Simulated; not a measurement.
# Yb2P6Os: properties of a relaxed candidate

Aim: for this structure of Yb2P6Os, compute bands, density of states and charges, tighten the relaxation, compute its phonons and see how the gap depends on the functional.

Program: an electronic-structure code. Level of theory: DFT PBE, scalar-relativistic, plane waves, PAW, unless a step names another level. These are calculated values, not measurements.

1 further run of the same task is left out (set aside as unsound or not needed).

### 1 The system as given

It takes space group Fm-3m (No. 225, cubic). The conventional cell has a = 8.595 Å, b = 8.595 Å, c = 8.595 Å, α = 90.00°, β = 90.00°, γ = 90.00°. Around Yb (site symmetry -43m) lie 12 P at 3.05 Å. Around Os (site symmetry m-3m) lie 6 P at 2.38 Å.

Coordinates:

```
CELL_PARAMETERS angstrom
0.00000 4.29748 4.29748
4.29748 0.00000 4.29748
4.29748 4.29748 0.00000
ATOMIC_POSITIONS crystal
Yb 0.25000 0.25000 0.25000
Yb 0.75000 0.75000 0.75000
P 0.72267 0.27733 0.72267
P 0.27733 0.27733 0.72267
P 0.72267 0.72267 0.27733
P 0.27733 0.72267 0.27733
P 0.27733 0.72267 0.72267
P 0.72267 0.27733 0.27733
Os 0.00000 0.00000 0.00000
```

It is the end of an earlier relaxation with the same method, from a database cell with other species swapped in; it is a trial structure. At a tolerance of 0.05 Å it has space group Fm-3m (No. 225); it has 17.64 Å³/atom, an uncorrected energy of -0.23 eV/atom over the elements.

### 2 Bands, states and charges

File input.yaml:

```yaml
crystal:
  lattice:
    - [0.0, 4.2974834804, 4.2974834804]
    - [4.2974834804, 0.0, 4.2974834804]
    - [4.2974834804, 4.2974834804, 0.0]
  atoms:
    - { symbol: Yb, position: [0.25, 0.25, 0.25] }
    - { symbol: Yb, position: [0.75, 0.75, 0.75] }
    - { symbol: P, position: [0.7226664751, 0.2773335249, 0.7226664751] }
    - { symbol: P, position: [0.2773335249, 0.2773335249, 0.7226664751] }
    - { symbol: P, position: [0.7226664751, 0.7226664751, 0.2773335249] }
    - { symbol: P, position: [0.2773335249, 0.7226664751, 0.2773335249] }
    - { symbol: P, position: [0.2773335249, 0.7226664751, 0.7226664751] }
    - { symbol: P, position: [0.7226664751, 0.2773335249, 0.2773335249] }
    - { symbol: Os, position: [0.0, 0.0, 0.0] }
basis:
  ecutwfc: 420
kpoints:
  mp_grid: { grid: [8, 8, 8] }
  band_path:
    path:
      - [[0.0, 0.0, 0.0], [0.5, 0.0, 0.5], [0.625, 0.25, 0.625]]
      - [[0.375, 0.375, 0.75], [0.0, 0.0, 0.0], [0.5, 0.5, 0.5], [0.5, 0.25, 0.75], [0.5, 0.0, 0.5]]
    npoints: 14
hamiltonian:
  xc: pbe
scf:
  occupations: { method: gaussian, width: 0.1 }
  n_extra_bands: 22
output:
  forces: true
  stress: true
  eigenvalues: true
  populations: true
  dos: { projected: true, de: 0.02, nscf_kmesh: { grid: [10, 10, 10] } }
  bader: true
  write_density: true
  write_potential: true
  elf: true
  volumetric_format: npy
```

On the command line:

```bash
$ dft run input.yaml --threads 1 --pin off --max-ram 2048MiB --backend cpu --events-out ev --progress --plain --runs-dir out
```

Log:

```text
Warning: RAYON_NUM_THREADS=1 ignored (pool sized by the plan → 1); use --threads N
Yb: projections on atomic orbitals take those of the free atom [Kr 4d10] 4f14 5s2 5p6 5d0 6s2, of charge +0.00 (hamiltonian.pseudopotentials.projection_atoms); the dataset's partial waves leave at most 1.5e-4 of an orbital's norm unspanned inside its sphere
scf.n_extra_bands = 22 over 47 filled bands (N_el = 94.0): the run solves 69 bands
Engine: dft, aarch64-unknown-linux-gnu
Pseudopotentials: kind: paw
Pseudopotential: Yb, paw, valence charge 24, recommended cutoff 420 eV (normal), Yb.paw
Pseudopotential: P, paw, valence charge 5, recommended cutoff 420 eV (normal), P.paw
Pseudopotential: Os, paw, valence charge 16, recommended cutoff 420 eV (normal), Os.paw
Functional definition: PBE
  parameter kappa = 0.804
  parameter beta = 0.06672455060314922
  exchange = pbe_x(kappa = kappa, mu = beta*pi^2/3)
  correlation = pbe_c(beta = beta)
Crystal: 9 atoms, lattice volume = 158.735 Å³
Basis set: ecut = 420 eV, 3119 PW (Γ), exchange–correlation on 90×90×90 points (8 copies of the dense FFT grid, shifted against one another)
Bands: 69, of which v1, the nominal top of the filled ones, is band 47 counted from 1 (46 counted from 0)
Symmetry: 48 space group operations
Space group: Fm-3m (ITA 225), of the structure as read, at distance tolerance 5.4e-5 Å
k-points: 29 of 512
Non-local potential: Yb, projectors of the file, l = 0: 3, l = 1: 2, l = 2: 2, l = 3: 3
Non-local potential: P, projectors of the file, l = 0: 2, l = 1: 2, l = 2: 2
Non-local potential: Os, projectors of the file, l = 0: 3, l = 1: 2, l = 2: 2, l = 3: 1
PAW form: soft (Blöchl's): semilocal exchange-correlation on the pseudo side does not see the compensation charge
PAW one-centre angular grid: Yb, 590 points (default); XC on 64 Gauss nodes
PAW one-centre angular grid: P, 110 points (default); XC on 64 Gauss nodes
PAW one-centre angular grid: Os, 590 points (default); XC on 64 Gauss nodes
Initial density: superposition of atomic densities (neutral atoms: chi_scale 0, normalization atom), corrected by the library's trained network
Initial wavefunctions: pseudopotential atomic-orbital guess
Functional: x = pbe(κ = 0.804, μ = 0.2195149727645171), c = pbe(β = 0.06672455060314922)
SCF iter   1: F=—  HF=-43510.695126 eV  |F-HF|=—  |Δ(HF+E_count)|=         —  Δρ=6.54e-3  dr2=1.23e-1  ethr=1.77e-3  ⟨swp⟩=6.3  Hψ=9031  notcnv=0  defer=125
preconditioner: auto → Kerker (q_TF=auto, 2.500 Å⁻¹)  [metal: Δε(μ)=0.074 eV  Ē_g=10.606 eV  σ=0.100 eV  W_gap=0.37  n_scr=50 (ndim 8)  ℏωp=26.7 eV  f_vac=0.000  D(μ)=4.83/eV (n_scr^D=26)]
SCF iter   2: F=—  HF=-43510.686574 eV  |F-HF|=—  |Δ(HF+E_count)|=   8.55e-3  Δρ=3.32e-3  dr2=3.33e-2  ethr=1.31e-4  ⟨swp⟩=1.9  Hψ=2812  notcnv=0  defer=141
SCF iter   3: F=—  HF=-43510.683045 eV  |F-HF|=—  |Δ(HF+E_count)|=   3.53e-3  Δρ=9.43e-4  dr2=1.79e-3  ethr=3.55e-5  ⟨swp⟩=2.0  Hψ=2461  notcnv=0  defer=141
SCF iter   4: F=—  HF=-43510.682872 eV  |F-HF|=—  |Δ(HF+E_count)|=   1.74e-4  Δρ=3.26e-4  dr2=2.35e-4  ethr=1.90e-6  ⟨swp⟩=2.0  Hψ=2492  notcnv=0  defer=141
SCF iter   5: F=—  HF=-43510.682852 eV  |F-HF|=—  |Δ(HF+E_count)|=   1.92e-5  Δρ=7.54e-5  dr2=1.87e-5  ethr=2.50e-7  ⟨swp⟩=2.6  Hψ=2907  notcnv=0  defer=141
SCF iter   6: F=—  HF=-43510.682952 eV  |F-HF|=—  |Δ(HF+E_count)|=   9.98e-5  Δρ=3.55e-5  dr2=2.93e-6  ethr=1.99e-8  ⟨swp⟩=2.2  Hψ=2613  notcnv=0  defer=141
SCF iter   7: F=—  HF=-43510.682952 eV  |F-HF|=—  |Δ(HF+E_count)|=   4.89e-7  Δρ=1.59e-5  dr2=3.21e-7  ethr=3.11e-9  ⟨swp⟩=2.1  Hψ=2827  notcnv=0  defer=141
SCF iter   8: F=—  HF=-43510.682952 eV  |F-HF|=—  |Δ(HF+E_count)|=   2.47e-8  Δρ=5.14e-6  dr2=4.67e-8  ethr=1.06e-10  ⟨swp⟩=18.1  Hψ=18583  notcnv=0
SCF iter   9: F=-43510.682952 eV  HF=-43510.682952 eV  |F-HF|=1.15e-9  |Δ(HF+E_count)|=   1.34e-8  Δρ=1.03e-6  dr2=1.99e-9  ethr=4.97e-11  ⟨swp⟩=9.0  Hψ=11867  notcnv=0
SCF 1 converged in 9 iterations: F = -43510.682952 eV  dr2 = 1.99e-9
NSCF: frozen V_eff on 86 k-points
NSCF: frozen V_eff on 47 k-points
SCF converged after 9 iterations
Free energy (F): -43510.682952 eV
Harris-Foulkes:  -43510.682952 eV  (|F-HF|=1.15e-9)
Internal energy: -43510.657908 eV  (E = F + TS)
E sigma→0 (E₀):  -43510.670430 eV
Entropy (-TS):   -0.025043 eV (-2.783 meV/atom)
Fermi energy:    13.274882 eV
--- Per-component energies (eV) ---
  E_band       = 49.276303
  E_kinetic    = 1700.847871
  E_local      = -14554.292241  (includes V_loc(G=0)·N_el)
  E_nonlocal   = 1287.293398
  E_hartree    = 6342.078419
  E_xc         = -967.157932
  E_vxc        = -1062.348700  (∫ρ·V_xc dr)
  E_paw        = -27126.994397  (= ΣΔE_a)
  E_vpaw       = -6.378275  (= ΣTr[D̂ρ^β])
  E_aug_tail   = -0.000029  (compensation charges beyond the density's cutoff)
  E_ewald      = -10192.432997
  E_smearing   = -0.025043  (= −TS)
  E_closure    = -0.000000  (closes the sum)
  Σ components = -43510.682952   (vs F -43510.682952, Δ=0.00e0)
--- Forces (eV/Å), atoms counted from 1 ---
  atom   1  Yb    -0.00000000     0.00000000     0.00000000
  atom   2  Yb    -0.00000000     0.00000000    -0.00000000
  atom   3  P      0.00000000    -0.00108117    -0.00000000
  atom   4  P      0.00000000    -0.00000000     0.00108117
  atom   5  P      0.00000000     0.00000000    -0.00108117
  atom   6  P      0.00000000     0.00108117    -0.00000000
  atom   7  P     -0.00108117    -0.00000000     0.00000000
  atom   8  P      0.00108117     0.00000000     0.00000000
  atom   9  Os     0.00000000    -0.00000000    -0.00000000
  max |Σ_I F_I| component: 5.79e-17 eV/Å
--- Stress (GPa, compression-positive) ---
        0.016432      -0.000000       0.000000
        0.000000       0.016432      -0.000000
       -0.000000       0.000000       0.016432
  P = ⅓ Tr σ = 0.0164 GPa (0.164 kbar)
--- Band table (eV; the first three rows and the last of 29) ---
  k-point 0: bands = ["-73.0648", "-38.3790", "-38.3770", "-32.5762", "-32.5762", "-32.5762", "-10.7603", "-10.7603", "-10.7603", "-10.7193", "-10.7193", "-10.7193", "-0.9832", "2.5712", "2.5712", "2.5712", "3.6980", "3.6980", "5.3062", "7.5061", "7.5061", "7.5061", "8.4323", "8.4323", "8.4323", "10.6070", "10.6070", "11.5317", "11.5317", "11.5317", "12.1159", "12.1159", "12.1159", "12.6041", "12.6041", "12.6041", "12.6395", "12.6471", "12.6628", "12.6628", "12.6628", "12.7131", "12.7131", "12.7131", "13.4229", "13.4229", "13.4229", "13.6540", "13.8363", "15.2799", "15.2799", "15.2799", "15.4926", "15.4926", "16.0959", "16.0959", "16.0959", "16.4616", "16.4616", "16.4616", "17.8992", "17.8992", "17.8992", "17.9952", "17.9952", "19.6303", "19.6303", "20.7639", "21.5342"]
  k-point 1: bands = ["-73.0648", "-38.3789", "-38.3771", "-32.5762", "-32.5762", "-32.5762", "-10.7596", "-10.7590", "-10.7590", "-10.7220", "-10.7210", "-10.7210", "-0.9019", "2.3221", "2.5511", "2.5511", "3.7414", "3.7414", "5.6044", "7.4959", "7.5810", "7.5810", "8.2102", "8.3577", "8.3577", "10.7842", "10.7842", "11.1184", "11.1184", "11.4606", "12.1482", "12.2818", "12.2818", "12.5975", "12.6043", "12.6043", "12.6466", "12.6527", "12.6615", "12.6615", "12.6636", "12.7123", "12.7168", "12.7168", "13.3069", "13.3069", "13.4556", "13.9820", "14.1106", "14.8925", "15.1407", "15.1407", "15.5835", "15.5835", "15.9038", "15.9528", "15.9528", "16.5413", "16.7001", "16.7001", "17.9308", "17.9308", "17.9741", "18.4599", "18.4599", "19.0694", "19.0694", "20.8914", "21.2654"]
  k-point 2: bands = ["-73.0648", "-38.3787", "-38.3773", "-32.5762", "-32.5762", "-32.5762", "-10.7572", "-10.7550", "-10.7550", "-10.7291", "-10.7259", "-10.7259", "-0.6731", "1.7965", "2.5079", "2.5079", "3.8413", "3.8413", "6.1585", "7.6472", "7.7336", "7.8020", "7.8020", "8.2155", "8.2155", "10.3447", "10.3447", "11.1660", "11.2274", "11.2274", "12.2322", "12.4545", "12.4545", "12.5770", "12.6042", "12.6042", "12.6512", "12.6603", "12.6612", "12.6612", "12.6688", "12.7106", "12.7253", "12.7253", "13.1739", "13.1739", "13.5581", "14.1018", "14.6846", "14.7375", "14.7375", "14.8902", "15.1309", "15.1309", "15.4557", "16.2389", "16.2389", "16.8385", "17.4950", "17.4950", "17.8157", "17.8157", "18.1784", "18.3347", "18.3347", "19.4446", "19.4446", "20.1132", "21.0554"]
  k-point 28: bands = ["-73.0648", "-38.3780", "-38.3780", "-32.5762", "-32.5762", "-32.5762", "-10.7797", "-10.7781", "-10.7425", "-10.7425", "-10.7100", "-10.7095", "-0.0257", "1.5964", "2.1395", "2.1395", "3.0761", "4.0130", "7.1899", "7.6527", "7.6527", "7.7454", "8.9340", "8.9340", "9.1613", "9.6170", "10.7808", "10.7808", "10.9618", "11.0243", "11.1403", "11.1403", "12.5150", "12.5564", "12.6394", "12.6394", "12.6474", "12.6488", "12.6628", "12.6872", "12.6930", "12.6930", "12.7108", "12.7108", "12.7122", "12.7369", "12.8949", "13.0894", "13.4475", "13.4475", "14.5724", "14.5724", "14.8948", "15.2959", "16.7341", "17.0594", "17.4938", "17.4938", "17.5666", "18.5447", "18.8254", "18.8254", "19.5027", "20.0562", "20.0562", "20.3671", "20.3671", "21.3538", "21.4192"]
--- Löwdin populations: 9 sites ---
  site symbol       q [e]
     0     Yb     24.2204
     1     Yb     24.2204
     2      P      4.8885
     3      P      4.8885
     4      P      4.8885
     5      P      4.8885
     6      P      4.8885
     7      P      4.8885
     8     Os     15.6459
  spilling = 0.006197 (of n_electrons = 94.000000)
--- Bader charges: 9 sites ---
  site symbol  charge [e]  shift [e]
     0     Yb      1.4787     0.0000
     1     Yb      1.4787     0.0000
     2      P     -0.4716     0.0000
     3      P     -0.4716     0.0000
     4      P     -0.4716     0.0000
     5      P     -0.4716     0.0000
     6      P     -0.4716     0.0000
     7      P     -0.4716     0.0000
     8     Os     -0.1278     0.0002
  estimated error of the sums over rays = 1.0e-3 e
```

It took 2.3 min on 1 thread of Arm Neoverse V1, shared host; peak memory 0.79 GiB.

By site:

```tsv
atom	Löwdin electrons	Bader charge (e)	Bader volume (Å³)
Yb1	24.22	+1.48	15.4
Yb2	24.22	+1.48	15.4
P3	4.89	-0.47	18.4
P4	4.89	-0.47	18.4
P5	4.89	-0.47	18.4
P6	4.89	-0.47	18.4
P7	4.89	-0.47	18.4
P8	4.89	-0.47	18.4
Os9	15.65	-0.13	17.2
```

The Löwdin counts miss 0.58 of the 94 electrons, which the atomic orbitals do not span, so they are no charges.

From bands.tsv, the levels nearest the Fermi level at the path's corners, in eV from the Fermi level:

```
point  band 45  band 46  band 47  band 48  band 49  band 50  band 51  band 52
    Γ     0.15     0.15     0.15     0.38     0.56     2.00     2.00     2.00
    X    -0.55    -0.55    -0.44    -0.44     0.55     0.82     0.82     1.87
    U    -0.53    -0.51    -0.50    -0.38     0.12     1.11     1.22     1.46
    K    -0.53    -0.51    -0.50    -0.38     0.12     1.11     1.22     1.46
    Γ     0.15     0.15     0.15     0.38     0.56     2.00     2.00     2.00
    L    -0.35    -0.35     0.27     0.55     0.55     0.57     1.47     2.06
    W    -0.56    -0.54    -0.38    -0.18     0.17     0.17     1.30     1.30
    X    -0.55    -0.55    -0.44    -0.44     0.55     0.82     0.82     1.87
```

States per cell in windows of 1 eV, from dos.tsv and pdos.tsv (zero at the Fermi level):

```
from  to  total  Yb 5d  Yb 4f  P 3s  P 3p  Os 5d
  -8  -7   0.17   0.00   0.00  0.01  0.13   0.00
  -7  -6   2.78   0.11   0.01  0.13  1.85   0.47
  -6  -5   5.26   0.29   0.02  0.17  3.45   1.12
  -5  -4   6.19   0.59   0.03  0.14  3.96   1.31
  -4  -3   3.21   0.31   0.05  0.12  1.95   0.68
  -3  -2   4.30   0.41   0.13  0.36  1.92   1.30
  -2  -1   5.69   0.45   1.13  0.47  2.56   0.83
  -1   0  30.40   0.42  26.09  0.46  2.33   0.84
   0   1   5.36   0.45   0.43  0.50  2.90   0.68
   1   2   7.29   0.99   0.06  0.15  4.38   0.87
   2   3   3.47   0.98   0.01  0.15  1.18   0.12
   3   4   5.39   2.60   0.01  0.23  0.98   0.29
   4   5   6.11   3.04   0.00  0.31  1.09   0.22
   5   6   5.89   2.57   0.00  0.48  1.38   0.29
```

Below -8 eV lie 36 or so more states.

The maps below are laid out on this run's own conventional cell (a, b, c = 8.595, 8.595, 8.595 Å).

Density in a lattice plane of the grid's cell (edges 8.59 and 8.59 Å, at 0.000 of the third edge), which holds P and Os.

Ten even steps from ' ' (0.07 e/Å³) to '@' (7.76 e/Å³):
```
%%**::                                      ::**
....                                          ..
                                                
                                                
                                                
                                                
                                                
                      ......                    
                    ::**%%**::                  
                    --@@@@@@--                  
                    ::**%%**::                  
                      ......                    
                                                
                                                
                                                
                                                
                                                
....                                          ..
%%**::                                      ::**
@@@@--                                      --@@
```
Columns run along the first of these edges and rows up along the second, over one cell in 24 and 20 even steps from the bottom left corner. Atoms in the plane (fractional): P at (0.00, 0.28), P at (0.50, 0.78), P at (0.00, 0.72), P at (0.50, 0.22), P at (0.22, 0.50), P at (0.72, 0.00), P at (0.28, 0.00), P at (0.78, 0.50), Os at (0.00, 0.00), Os at (0.50, 0.50).

ELF in the same plane.

Values, 12 rows by 12 columns:
```
0.53 0.31 0.56 0.74 0.81 0.35 0.37 0.35 0.81 0.75 0.56 0.31
0.71 0.56 0.21 0.40 0.48 0.81 0.28 0.81 0.48 0.40 0.21 0.56
0.00 0.74 0.40 0.12 0.40 0.74 0.00 0.75 0.40 0.12 0.40 0.75
0.28 0.81 0.48 0.40 0.21 0.56 0.71 0.56 0.21 0.40 0.48 0.81
0.37 0.35 0.81 0.74 0.56 0.31 0.53 0.31 0.56 0.75 0.81 0.35
0.07 0.37 0.28 0.00 0.71 0.53 0.23 0.53 0.71 0.00 0.28 0.37
0.37 0.35 0.81 0.75 0.56 0.31 0.53 0.31 0.56 0.74 0.81 0.35
0.28 0.81 0.48 0.40 0.21 0.56 0.71 0.56 0.21 0.40 0.48 0.81
0.00 0.75 0.40 0.12 0.40 0.75 0.00 0.74 0.40 0.12 0.40 0.74
0.71 0.56 0.21 0.40 0.48 0.81 0.28 0.81 0.48 0.40 0.21 0.56
0.53 0.31 0.56 0.75 0.81 0.35 0.37 0.35 0.81 0.74 0.56 0.31
0.23 0.53 0.71 0.00 0.28 0.37 0.07 0.37 0.28 0.00 0.71 0.53
```
Columns run along the first of these edges and rows up along the second, over one cell in 12 and 12 even steps from the bottom left corner. Atoms in the plane (fractional): P at (0.00, 0.28), P at (0.50, 0.78), P at (0.00, 0.72), P at (0.50, 0.22), P at (0.22, 0.50), P at (0.72, 0.00), P at (0.28, 0.00), P at (0.78, 0.50), Os at (0.00, 0.00), Os at (0.50, 0.50).

Both are smooth fields of the valence electrons: close to the nuclei they are not physical.

The highest ELF values outside the cores: 0.84 in the shell around P, 0.9 Å from P; 0.84 beside P, off the lines to its neighbours, 0.8 Å from P; 0.79 on the P–Os line, 0.8 Å from P.

### 3 Changed: hubbard.sites [{species: Os, l: d, u_eff: 5.0}], hubbard.double_counting fll, dispersion d4

Changes to input.yaml since step 2:

```diff
@@ -19,22 +19,11 @@
   mp_grid: { grid: [8, 8, 8] }
-  band_path:
-    path:
-      - [[0.0, 0.0, 0.0], [0.5, 0.0, 0.5], [0.625, 0.25, 0.625]]
-      - [[0.375, 0.375, 0.75], [0.0, 0.0, 0.0], [0.5, 0.5, 0.5], [0.5, 0.25, 0.75], [0.5, 0.0, 0.5]]
-    npoints: 14
 hamiltonian:
   xc: pbe
+  hubbard: { sites: [{ species: Os, l: d, u_eff: 5.0 }], double_counting: fll }
+  dispersion: d4
 scf:
   occupations: { method: gaussian, width: 0.1 }
-  n_extra_bands: 22
 output:
   forces: true
+  eigenvalues: true
   stress: true
-  eigenvalues: true
-  populations: true
-  dos: { projected: true, de: 0.02, nscf_kmesh: { grid: [10, 10, 10] } }
-  bader: true
-  write_density: true
-  write_potential: true
-  elf: true
-  volumetric_format: npy
```

On the command line:

```bash
$ dft run input.yaml --threads 1 --pin off --max-ram 2048MiB --backend cpu --events-out ev --progress --plain --runs-dir out
```

Log (excerpt; [...] marks lines left out):

```text
Warning: RAYON_NUM_THREADS=1 ignored (pool sized by the plan → 1); use --threads N
Yb: projections on atomic orbitals take those of the free atom [Kr 4d10] 4f14 5s2 5p6 5d0 6s2, of charge +0.00 (hamiltonian.pseudopotentials.projection_atoms); the dataset's partial waves leave at most 1.5e-4 of an orbital's norm unspanned inside its sphere
[...]
  atom   5  P     -0.00000000     0.00000000    -0.00996012
  atom   6  P     -0.00000000     0.00996012     0.00000000
  atom   7  P     -0.00996012    -0.00000000     0.00000000
  atom   8  P      0.00996012     0.00000000    -0.00000000
[...]
--- Stress (GPa, compression-positive) ---
       -4.287072       0.000000       0.000000
        0.000000      -4.287072      -0.000000
        0.000000      -0.000000      -4.287072
  P = ⅓ Tr σ = -4.2871 GPa (-42.871 kbar)
--- Band table (eV; the first three rows and the last of 29) ---
[...]
Occupation matrices written to <dir>
```

It took 34 s on 1 thread of Arm Neoverse V1, shared host; peak memory 0.73 GiB.

```tsv
run	ending	energy change	pressure (GPa)	gap (eV)	force (eV/Å)	cycles	time
step 2	converged	0	0.0	0.00	0.00	9	2.3 min
variant	converged	+113.3 meV/atom (U changed: no physical gain or loss) (offset of the dispersion model)	-4.3	0.00	0.01	15	34 s
```

Changing the Hubbard U and dispersion term moves the energy by +113.3 meV/atom, and the pressure goes from 0.0 to -4.3 GPa. The U term adds an energy of its own, so the shift says nothing about which run is better.

(Part 1 of 3 ends here.)
